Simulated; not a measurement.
**WNH (singlet): B2PLYP, RKS PBE0, RPA-PBE over vertical spin and charge gaps and displaced geometries, def2-SVP**

Aim: run WNH (singlet) with these functionals over vertical spin and charge gaps and displaced geometries, and hold them against the top wave-function level at the same points.

Method: def2-SVP, all electrons in the functionals, frozen cores in the correlation of double hybrids and RPA; program: unnamed code, Gaussian basis.

The runs, in order: B2PLYP, RKS PBE0, RPA-PBE, at charge 0, singlet; charge 0, triplet; charge 1, doublet; displaced geometry v1; displaced geometry v2 (not every functional at every point).

12 further runs of the same task are left out: 3 that didn't finish, 9 set aside as unsound or not needed.

### 1 The geometry

The geometry is a PBE0/def2-TZVP stationary point (not a proven minimum). No spin-orbit coupling is included. Elements past krypton take def2 core potentials.

3 atoms, charge 0, spin multiplicity 1.

Atoms are counted from 1 here; the program's logs count them from 0.

Bond lengths: W1–N2 1.684 Å, N2–H3 1.008 Å. Angles: W1–N2–H3 180.0°.

No dispersion term is added.

The geometry shown and the zero of energy belong to the point charge 0, singlet. The yardstick, UCCSD(T), and other wave-function levels (R restricted, U unrestricted, valence and pair active spaces) come from earlier runs.

### 2 B2PLYP, charge 0, singlet

File in.yaml:

```yaml
crystal:
  periodic: [false, false, false]
  atoms:
    - {symbol: W, position_ang: [0.000000, 0.000000, 1.458467]}
    - {symbol: N, position_ang: [0.000000, 0.000000, -0.225333]}
    - {symbol: H, position_ang: [0.000000, 0.000000, -1.233133]}
basis:
  gaussian: {orbitals: def2-SVP}
magnetization: {spin_polarized: true, initial_magnetization: 0}
hamiltonian: {xc: {name: B2PLYP}}
correlation: {electrons: outside_noble_gas}
```

Started as:

```bash
$ dft run in.yaml --threads 1 --pin off --events-out ev --progress --plain --max-ram 2393MiB
```

What it wrote:

```text
Functional definition: B2PLYP
  name "B2PLYP"
  cite "Grimme, J. Chem. Phys. 124, 034108 (2006) doi:10.1063/1.2148954"
  cite "Becke, Phys. Rev. A 38, 3098 (1988) doi:10.1103/PhysRevA.38.3098"
  cite "Lee, Yang & Parr, Phys. Rev. B 37, 785 (1988) doi:10.1103/PhysRevB.37.785"
  parameter a = 0.53
  parameter c = 0.27
  exchange = (1 - a)*b88_x + a*exact_x
  correlation = (1 - c)*lyp_c + c*(mp2_os + mp2_ss)
512 factors; integrals over basis functions are off by at most 9.6e-4 eV
mean field evaluation 1: about -3311.3273 eV, gradient 3.7e1 eV
mean field evaluation 2: about -3311.3300 eV, gradient 3.7e1 eV
mean field evaluation 4: about -3316.4873 eV, gradient 7.2e0 eV
mean field evaluation 8: about -3316.7818 eV, gradient 1.0e-1 eV
mean field evaluation 16: about -3316.7820 eV, gradient 2.1e-5 eV
mean field evaluation 32: about -3317.4041 eV, gradient 2.7e-6 eV
mean field evaluation 64: about -3317.2969 eV, gradient 1.3e0 eV
mean field -3317.40413098 eV, -121.9123531962 hartree, gradient 2.6e-6 eV, S^2 1.001512; 10 other end points of the search recorded, 0 dependent functions left out
5 core orbitals not correlated: weight in the atoms' cores, before any rotation towards them, 0.991 or more for the frozen orbitals, at most 0.004 for the correlated occupied ones
reference -3317.40424215 eV, -121.9123572816 hartree; 6, 6 occupied and 40, 40 virtual orbitals, 512 factors
second order -11.68111813 eV of doubles, -0.00000000 eV of singles
Total energy: -3320.55814404 eV, -122.0282610385 hartree
```

Run time: 8 s. Hardware: 1 thread of Arm Neoverse V2, shared host.

From the report: ⟨S²⟩ of the determinant 1.002 (pure singlet: 0.00). The determinant is far from a pure spin state, so its energy mixes those of several spin states (harmless only where they are near-degenerate, as at dissociation).

### 3 B2PLYP, charge 0, triplet

Changes to in.yaml since step 2:

```diff
@@ -8,3 +8,3 @@
   gaussian: {orbitals: def2-SVP}
-magnetization: {spin_polarized: true, initial_magnetization: 0}
+magnetization: {spin_polarized: true, initial_magnetization: 2}
 hamiltonian: {xc: {name: B2PLYP}}
```

The command is unchanged.

What it wrote (excerpt; [...] marks lines left out):

```text
Functional definition: B2PLYP
  name "B2PLYP"
  cite "Grimme, J. Chem. Phys. 124, 034108 (2006) doi:10.1063/1.2148954"
  cite "Becke, Phys. Rev. A 38, 3098 (1988) doi:10.1103/PhysRevA.38.3098"
  cite "Lee, Yang & Parr, Phys. Rev. B 37, 785 (1988) doi:10.1103/PhysRevB.37.785"
[...]
512 factors; integrals over basis functions are off by at most 9.6e-4 eV
[...]
mean field -3317.77947404 eV, -121.9261467994 hartree, gradient 2.8e-6 eV, S^2 2.174855; 4 other end points of the search recorded, 0 dependent functions left out
5 core orbitals not correlated: weight in the atoms' cores, before any rotation towards them, 0.990 or more for the frozen orbitals, at most 0.005 for the correlated occupied ones
reference -3317.77958565 eV, -121.9261509007 hartree; 7, 5 occupied and 39, 41 virtual orbitals, 512 factors
second order -11.26085027 eV of doubles, -0.00000000 eV of singles
Total energy: -3320.82001522 eV, -122.0378846266 hartree
```

It took 2.9 s on 1 thread of Arm Neoverse V2, shared host.

From the report: ⟨S²⟩ of the determinant 2.175 (pure triplet: 2.00).

From charge 0, singlet: -0.262 eV.

### 4 B2PLYP, charge 1, doublet

Changes to in.yaml since step 3:

```diff
@@ -8,3 +8,4 @@
   gaussian: {orbitals: def2-SVP}
-magnetization: {spin_polarized: true, initial_magnetization: 2}
+total_charge: 1
+magnetization: {spin_polarized: true, initial_magnetization: 1}
 hamiltonian: {xc: {name: B2PLYP}}
```

Same command.

What it wrote (excerpt; [...] marks lines left out):

```text
Functional definition: B2PLYP
  name "B2PLYP"
  cite "Grimme, J. Chem. Phys. 124, 034108 (2006) doi:10.1063/1.2148954"
  cite "Becke, Phys. Rev. A 38, 3098 (1988) doi:10.1103/PhysRevA.38.3098"
  cite "Lee, Yang & Parr, Phys. Rev. B 37, 785 (1988) doi:10.1103/PhysRevB.37.785"
[...]
512 factors; integrals over basis functions are off by at most 9.6e-4 eV
[...]
mean field -3310.53190249 eV, -121.6598034574 hartree, gradient 3.6e-6 eV, S^2 1.745261; 7 other end points of the search recorded, 0 dependent functions left out
5 core orbitals not correlated: weight in the atoms' cores, before any rotation towards them, 0.991 or more for the frozen orbitals, at most 0.004 for the correlated occupied ones
reference -3310.53202105 eV, -121.6598078145 hartree; 6, 5 occupied and 40, 41 virtual orbitals, 512 factors
second order -11.03921136 eV of doubles, -0.00000000 eV of singles
Total energy: -3313.51260812 eV, -121.7693423689 hartree
```

Run time: 7 s. Hardware: 1 thread of Arm Neoverse V2, shared host.

From the report: ⟨S²⟩ of the determinant 1.745 (pure doublet: 0.75). The determinant is far from a pure spin state, so its energy mixes those of several spin states (harmless only where they are near-degenerate, as at dissociation).

From charge 0, singlet: +7.046 eV.

### 5 B2PLYP, displaced geometry v1

File in.yaml:

```yaml
crystal:
  periodic: [false, false, false]
  atoms:
    - {symbol: W, position_ang: [-0.015433, -0.009008, 1.480106]}
    - {symbol: N, position_ang: [-0.016266, -0.025151, -0.214847]}
    - {symbol: H, position_ang: [0.031698, 0.034159, -1.265260]}
basis:
  gaussian: {orbitals: def2-SVP}
magnetization: {spin_polarized: true, initial_magnetization: 0}
hamiltonian: {xc: {name: B2PLYP}}
correlation: {electrons: outside_noble_gas}
```

Launched as before.

What it wrote (excerpt; [...] marks lines left out):

```text
Functional definition: B2PLYP
  name "B2PLYP"
  cite "Grimme, J. Chem. Phys. 124, 034108 (2006) doi:10.1063/1.2148954"
  cite "Becke, Phys. Rev. A 38, 3098 (1988) doi:10.1103/PhysRevA.38.3098"
  cite "Lee, Yang & Parr, Phys. Rev. B 37, 785 (1988) doi:10.1103/PhysRevB.37.785"
[...]
512 factors; integrals over basis functions are off by at most 9.6e-4 eV
[...]
mean field -3317.35474748 eV, -121.9105383859 hartree, gradient 2.2e-6 eV, S^2 1.001514; 10 other end points of the search recorded, 0 dependent functions left out
5 core orbitals not correlated: weight in the atoms' cores, before any rotation towards them, 0.991 or more for the frozen orbitals, at most 0.004 for the correlated occupied ones
reference -3317.35485930 eV, -121.9105424954 hartree; 6, 6 occupied and 40, 40 virtual orbitals, 512 factors
second order -11.79592275 eV of doubles, -0.00000000 eV of singles
Total energy: -3320.53975844 eV, -122.0275853801 hartree
```

Run time: 12 s. Hardware: 1 thread of Arm Neoverse V2, shared host.

From the report: ⟨S²⟩ of the determinant 1.002 (pure singlet: 0.00). The determinant is far from a pure spin state, so its energy mixes those of several spin states (harmless only where they are near-degenerate, as at dissociation).

From charge 0, singlet: +0.018 eV.

### 6 B2PLYP, displaced geometry v2

File in.yaml:

```yaml
crystal:
  periodic: [false, false, false]
  atoms:
    - {symbol: W, position_ang: [0.084376, 0.005225, 1.453464]}
    - {symbol: N, position_ang: [-0.080498, 0.013599, -0.218742]}
    - {symbol: H, position_ang: [-0.003878, -0.018825, -1.234722]}
basis:
  gaussian: {orbitals: def2-SVP}
magnetization: {spin_polarized: true, initial_magnetization: 0}
hamiltonian: {xc: {name: B2PLYP}}
correlation: {electrons: outside_noble_gas}
```

Launched as before.

What it wrote (excerpt; [...] marks lines left out):

```text
Functional definition: B2PLYP
  name "B2PLYP"
  cite "Grimme, J. Chem. Phys. 124, 034108 (2006) doi:10.1063/1.2148954"
  cite "Becke, Phys. Rev. A 38, 3098 (1988) doi:10.1103/PhysRevA.38.3098"
  cite "Lee, Yang & Parr, Phys. Rev. B 37, 785 (1988) doi:10.1103/PhysRevB.37.785"
[...]
512 factors; integrals over basis functions are off by at most 9.5e-4 eV
[...]
mean field -3317.38302694 eV, -121.9115776371 hartree, gradient 3.3e-10 eV, S^2 1.001512; 10 other end points of the search recorded, 0 dependent functions left out
5 core orbitals not correlated: weight in the atoms' cores, before any rotation towards them, 0.991 or more for the frozen orbitals, at most 0.004 for the correlated occupied ones
reference -3317.38313849 eV, -121.9115817364 hartree; 6, 6 occupied and 40, 40 virtual orbitals, 512 factors
second order -11.67678183 eV of doubles, -0.00000000 eV of singles
Total energy: -3320.53586958 eV, -122.0274424671 hartree
```

Wall time 19 s (1 thread of Arm Neoverse V2, shared host).

From the report: ⟨S²⟩ of the determinant 1.002 (pure singlet: 0.00). The determinant is far from a pure spin state, so its energy mixes those of several spin states (harmless only where they are near-degenerate, as at dissociation).

From charge 0, singlet: +0.022 eV.

### 7 RKS PBE0, charge 0, singlet

File in.yaml:

```yaml
crystal:
  periodic: [false, false, false]
  atoms:
    - {symbol: W, position_ang: [0.000000, 0.000000, 1.458467]}
    - {symbol: N, position_ang: [0.000000, 0.000000, -0.225333]}
    - {symbol: H, position_ang: [0.000000, 0.000000, -1.233133]}
basis:
  gaussian: {orbitals: def2-SVP}
hamiltonian: {xc: {name: PBE0}}
```

The command is unchanged.

What it wrote:

```text
Functional definition: PBE0
  name "PBE0"
  cite "Adamo & Barone, J. Chem. Phys. 110, 6158 (1999) doi:10.1063/1.478522"
  cite "Perdew, Burke & Ernzerhof, Phys. Rev. Lett. 77, 3865 (1996) doi:10.1103/PhysRevLett.77.3865"
  parent pbe
  parameter a = 0.25
  parameter kappa = 0.804
  parameter beta = 0.06672455060314922
  exchange = (1 - a)*pbe_x(kappa = kappa, mu = beta*pi^2/3) + a*exact_x
  correlation = pbe_c(beta = beta)
577 factors; their error is unknown
mean field evaluation 1: about -3317.4072 eV, gradient 6.0e1 eV
mean field evaluation 2: about -3249.6467 eV, gradient 1.7e2 eV
mean field evaluation 4: about -3324.3890 eV, gradient 9.6e0 eV
mean field evaluation 8: about -3324.6721 eV, gradient 1.7e-1 eV
mean field evaluation 16: about -3324.6722 eV, gradient 6.1e-6 eV
mean field -3324.67218540 eV, -122.1794492698 hartree, gradient 6.1e-6 eV, S^2 0.000000; 0 other end points of the search recorded, 0 dependent functions left out
reference -3324.67220830 eV, -122.1794501111 hartree; 11, 11 occupied and 40, 40 virtual orbitals, 577 factors
Total energy: -3324.67220830 eV, -122.1794501111 hartree
```

It took 0.81 s on 1 thread of Arm Neoverse V2, shared host.

[end of part 1 of 2]
